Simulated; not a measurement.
**CsI: stress in a strained cell**

CsI is deformed so: z strained by -3 % at fixed volume. What stress and forces result, by LAPW, PAW and all-electron datasets made for the crystal?

Method: DFT PBE, scalar-relativistic.

### 1 The structure to begin with

It takes space group Pm-3m (No. 221, cubic). Conventional cell: a = 4.567 Å, b = 4.567 Å, c = 4.567 Å, α = 90.00°, β = 90.00°, γ = 90.00°. Cs (site symmetry m-3m) has 8 I at 3.95 Å in its first shell of neighbours. Around I (site symmetry m-3m) lie 8 Cs at 3.95 Å.

Structure file:

```cif
data_structure
_symmetry_space_group_name_H-M 'P 1'
_symmetry_Int_Tables_number 1
_cell_length_a 4.5667
_cell_length_b 4.5667
_cell_length_c 4.5667
_cell_angle_alpha 90.000
_cell_angle_beta 90.000
_cell_angle_gamma 90.000
_cell_volume 95.24
loop_
_atom_site_label
_atom_site_type_symbol
_atom_site_fract_x
_atom_site_fract_y
_atom_site_fract_z
_atom_site_occupancy
Cs1 Cs 0.00000 0.00000 0.00000 1
I1 I 0.50000 0.50000 0.50000 1
```

Atoms are numbered in the order of the input: Cs1, I2.

### 2 The deformed structure

Space group Pm-3m before, P4/mmm after.

### 3 All-electron LAPW

The input, input.yaml:

```yaml
crystal:
  lattice:
    - [4.6367813322, 0.0, 0.0]
    - [0.0, 4.6367813322, 0.0]
    - [0.0, 0.0, 4.429699]
  atoms:
    - { symbol: Cs, position: [0.0, 0.0, 0.0] }
    - { symbol: I, position: [0.5, 0.5, 0.5] }
kpoints:
  mp_grid: { grid: [7, 7, 7] }
scf:
  occupations: { method: fermi_dirac, width: 0.01 }
hamiltonian:
  xc: pbe
  pseudopotentials: { kind: all_electron, lapw: { basis_error: 0.00025 } }
output:
  forces: true
  stress: true
  eigenvalues: true
```

On the command line:

```bash
dft run input.yaml --threads 1 --pin off --max-ram 2048MiB --backend cpu --events-out ev --progress --plain --runs-dir out
```

Standard output, cut to the lines that bear on the results:

```text
LAPW: plane waves up to 5.289 Å⁻¹, error target 2.5e-4 eV per atom; small_component_spin mean_spin; I in spheres of 1.976 Å, 25 of its electrons in bands, Dirac shells []; Cs in spheres of 1.981 Å, 25 of its electrons in bands, Dirac shells []
[...]
Pseudopotentials: kind: all_electron
Pseudopotential: Cs, LAPW, valence charge 25, Koelling and Harmon's equation, gaussian nucleus
Pseudopotential: I, LAPW, valence charge 25, Koelling and Harmon's equation, gaussian nucleus
Functional definition: PBE
[...]
Crystal: 2 atoms, lattice volume = 95.237 Å³
Basis set: ecut = 106.59136778847173 eV, 251 PW (Γ), exchange–correlation at level 2
Bands: 30, of which v1, the nominal top of the filled ones, is band 25 counted from 1 (24 counted from 0)
Symmetry: 16 space group operations
Space group: P4/mmm (ITA 123), of the structure as read, at distance tolerance 4.6e-5 Å
k-points: 40 of 343
[...]
SCF iter   1: F=—  HF=-405530.630029 eV  |F-HF|=—  |Δ(HF+E_count)|=         —  Δρ=8.68e-3  dr2=2.55e-1  ethr=5.10e-4  ⟨swp⟩=3.0  Hψ=7125  notcnv=0
[...]
the basis was enlarged: its passes take 1.1 MiB over the memory plan, 1 of 1 planned eigensolver slots
[...]
SCF iter   8: F=-405530.494907 eV  HF=-405530.494907 eV  |F-HF|=4.00e-8  |Δ(HF+E_count)|=   9.43e-7  Δρ=3.70e-6  dr2=2.34e-8  ethr=7.41e-10  ⟨swp⟩=3.0  Hψ=4142  notcnv=0
[...]
SCF converged after 8 iterations
Free energy (F): -405530.494907 eV
[...]
E sigma→0 (E₀):  -405530.494907 eV
Fermi energy:    7.968118 eV
[...]
--- Forces (eV/Å), atoms counted from 1 ---
  atom   1  Cs    -0.00000000     0.00000000     0.00000000
  atom   2  I      0.00000000     0.00000000     0.00000000
[...]
--- Stress (GPa, compression-positive) ---
        0.474441       0.000000       0.000000
        0.000000       0.474441       0.000000
        0.000000       0.000000       1.312035
  P = ⅓ Tr σ = 0.7536 GPa (7.536 kbar)
--- Band table (eV; the first three rows and the last of 40) ---
[...]
```

Wall time 19 s (1 thread of Intel Xeon Platinum 8259CL at 2.50GHz (Skylake/Cascade Lake), shared host); peak memory 0.37 GiB.

This run gives: pressure 0.75 GPa; gap on the k mesh 3.73 eV (an odd mesh misses the zone boundary).

### 4 Frozen-core PAW

Edit input.yaml of step 3 so:

```diff
@@ -14,3 +14,3 @@
   xc: pbe
-  pseudopotentials: { kind: all_electron, lapw: { basis_error: 0.00025 } }
+  pseudopotentials: { kind: paw }
 output:
@@ -19 +19,2 @@
   eigenvalues: true
+  efg: { contact_densities: true }
```

On the command line:

```bash
dft run input.yaml --threads 1 --pin off --max-ram 2048MiB --backend cpu --events-out ev --progress --plain --runs-dir out
```

Standard output, cut to the lines that bear on the results:

```text
I, Cs: output.efg is read without spin–orbit coupling, which moves field gradients at and beside such atoms by some per cent and up to a factor of two; PAW files take it under magnetization.noncollinear and magnetization.spin_orbit
[...]
Pseudopotentials: kind: paw
Pseudopotential: Cs, paw, valence charge 9, recommended cutoff 420 eV (normal)
Pseudopotential: I, paw, valence charge 17, recommended cutoff 420 eV (normal)
Functional definition: PBE
[...]
Crystal: 2 atoms, lattice volume = 95.237 Å³
Basis set: ecut = 420 eV, 1887 PW (Γ), exchange–correlation on 64×64×60 points (8 copies of the dense FFT grid, shifted against one another)
Bands: 17, of which v1, the nominal top of the filled ones, is band 13 counted from 1 (12 counted from 0)
Symmetry: 16 space group operations
Space group: P4/mmm (ITA 123), of the structure as read, at distance tolerance 4.6e-5 Å
k-points: 40 of 343
[...]
  atom   1  Cs     0.00000000    -0.00000000     0.00000000
  atom   2  I      0.00000000    -0.00000000     0.00000000
[...]
--- Stress (GPa, compression-positive) ---
        0.472802       0.000000       0.000000
        0.000000       0.472802       0.000000
        0.000000       0.000000       1.310863
  P = ⅓ Tr σ = 0.7522 GPa (7.522 kbar)
--- PAW observables at the nuclei: V_zz in 10²¹ V/m², potentials from the cell's mean, atoms counted from 1 ---
  atom   1  Cs V_zz =    +1.726902   η = 0.0000   by run symmetry: allowed
            electrostatic potential = -9373.402307 V   contact ρ = 1900604.711606 e/Å³
  atom   2  I  V_zz =    -2.974047   η = 0.0000   by run symmetry: allowed
            electrostatic potential = -8887.321292 V   contact ρ = 1603916.154285 e/Å³
--- Band table (eV; the first three rows and the last of 40) ---
  k-point 0: bands = ["-38.9047", "-38.9032", "-38.8977", "-38.8977", "-38.8941", "-16.3948", "-6.6668", "-3.1153", "-3.1153", "-3.0570", "3.8332", "3.8332", "4.0479", "7.8329", "8.1202", "8.2746", "11.5360"]
[...]
```

Wall time 11 s (1 thread of Intel Xeon Platinum 8259CL at 2.50GHz (Skylake/Cascade Lake), shared host); peak memory 0.49 GiB.

Result: pressure 0.75 GPa; gap on the k mesh 3.73 eV (an odd mesh misses the zone boundary); Vzz Cs1 1.73 (η = 0.00), I2 -2.97 (η = 0.00) (10²¹ V/m²).

### 5 All-electron PAW on datasets made for the crystal

Edit input.yaml of step 4 so:

```diff
@@ -14,3 +14,3 @@
   xc: pbe
-  pseudopotentials: { kind: paw }
+  pseudopotentials: { kind: all_electron, datasets: crystal }
 output:
```

On the command line:

```bash
dft run input.yaml --threads 1 --pin off --max-ram 2048MiB --backend cpu --events-out ev --progress --plain --runs-dir out
```

Standard output, cut to the lines that bear on the results:

```text
[...]
I, Cs: output.efg is read without spin–orbit coupling, which moves field gradients at and beside such atoms by some per cent and up to a factor of two; PAW files take it under magnetization.noncollinear and magnetization.spin_orbit
[...]
Pseudopotentials: kind: all_electron
Pseudopotential: Cs, paw, valence charge 9, recommended cutoff 180 eV (normal), Koelling and Harmon's equation, gaussian nucleus
Pseudopotential: I, paw, valence charge 17, recommended cutoff 180 eV (normal), Koelling and Harmon's equation, gaussian nucleus
Functional definition: PBE
[...]
Crystal: 2 atoms, lattice volume = 95.237 Å³
Basis set: ecut = 180 eV, 497 PW (Γ), exchange–correlation on 48×48×40 points (8 copies of the dense FFT grid, shifted against one another)
Bands: 12, of which v1, the nominal top of the filled ones, is band 8 counted from 1 (7 counted from 0)
Symmetry: 16 space group operations
[...]
--- Forces (eV/Å), atoms counted from 1 ---
  atom   1  Cs    -0.00000000     0.00000000     0.00000000
  atom   2  I     -0.00000000    -0.00000000     0.00000000
[...]
--- Stress (GPa, compression-positive) ---
        0.474037       0.000000       0.000000
        0.000000       0.474037       0.000000
        0.000000       0.000000       1.311710
  P = ⅓ Tr σ = 0.7533 GPa (7.533 kbar)
  It holds what live shells' own plane waves past their cutoff add
--- PAW observables at the nuclei: V_zz in 10²¹ V/m², potentials from the cell's mean, atoms counted from 1 ---
  atom   1  Cs V_zz =    +1.726022   η = 0.0000   by run symmetry: allowed
            electrostatic potential = -9373.403344 V   contact ρ = 1900308.750514 e/Å³
  atom   2  I  V_zz =    -2.970673   η = 0.0000   by run symmetry: allowed
            electrostatic potential = -8887.303163 V   contact ρ = 1603726.546256 e/Å³
--- Band table (eV; the first three rows and the last of 40) ---
  k-point 0: bands = ["-14.4030", "-4.6761", "-1.1230", "-1.1230", "-1.0644", "5.8258", "5.8258", "6.0402", "9.8251", "10.1126"]
[...]
```

Run time: 9.3 s. Hardware: 1 thread of Intel Xeon Platinum 8259CL at 2.50GHz (Skylake/Cascade Lake), shared host; peak memory 0.56 GiB.

This run gives: pressure 0.75 GPa; gap on the k mesh 3.73 eV (an odd mesh misses the zone boundary); Vzz Cs1 1.73 (η = 0.00), I2 -2.97 (η = 0.00) (10²¹ V/m²).

### 6 Side by side

Stress (GPa, compression positive):

```
          method    xx    yy    zz    yz    xz    xy
            LAPW  0.47  0.47  1.31  0.00  0.00  0.00
             PAW  0.47  0.47  1.31  0.00  0.00  0.00
crystal datasets  0.47  0.47  1.31  0.00  0.00  0.00
```

| method | pressure (GPa) | gap on the k mesh (eV) | Vzz Cs1 (10²¹ V/m²) | Vzz I2 (10²¹ V/m²) | SCF cycles, by the record's count | time |
| --- | --- | --- | --- | --- | --- | --- |
| LAPW | 0.75 | 3.73 | – | – | 8 | 19 s |
| PAW | 0.75 | 3.73 | 1.73 | -2.97 | 6 | 11 s |
| crystal datasets | 0.75 | 3.73 | 1.73 | -2.97 | 7 | 9.3 s |

### 7 Results

| quantity | value |
| --- | --- |
| pressure | LAPW 0.75, PAW 0.75, crystal datasets 0.75 GPa |
| largest shear or deviatoric stress (LAPW) | 0.56 GPa |

In words: The largest part of the stress beyond the pressure is 0.56 GPa in size, in the zz component; the atoms are carried along and not relaxed. No run of the undeformed cell stands beside it, so pressure and stress hold what the given cell had before the change, as far as its symmetry allows. PAW: stress within 0.01 GPa of LAPW. Crystal datasets: stress within 0.01 GPa of LAPW. Spin-orbit coupling is left out, though the cell holds Cs; in elements this heavy it can shift bands and gaps by tenths of an eV.

These are semilocal Kohn-Sham gaps, which aren't the measured quantity. Such gaps usually fall short of the measured ones; spin-orbit coupling, left out here, narrows gaps with I, so the two errors partly cancel.
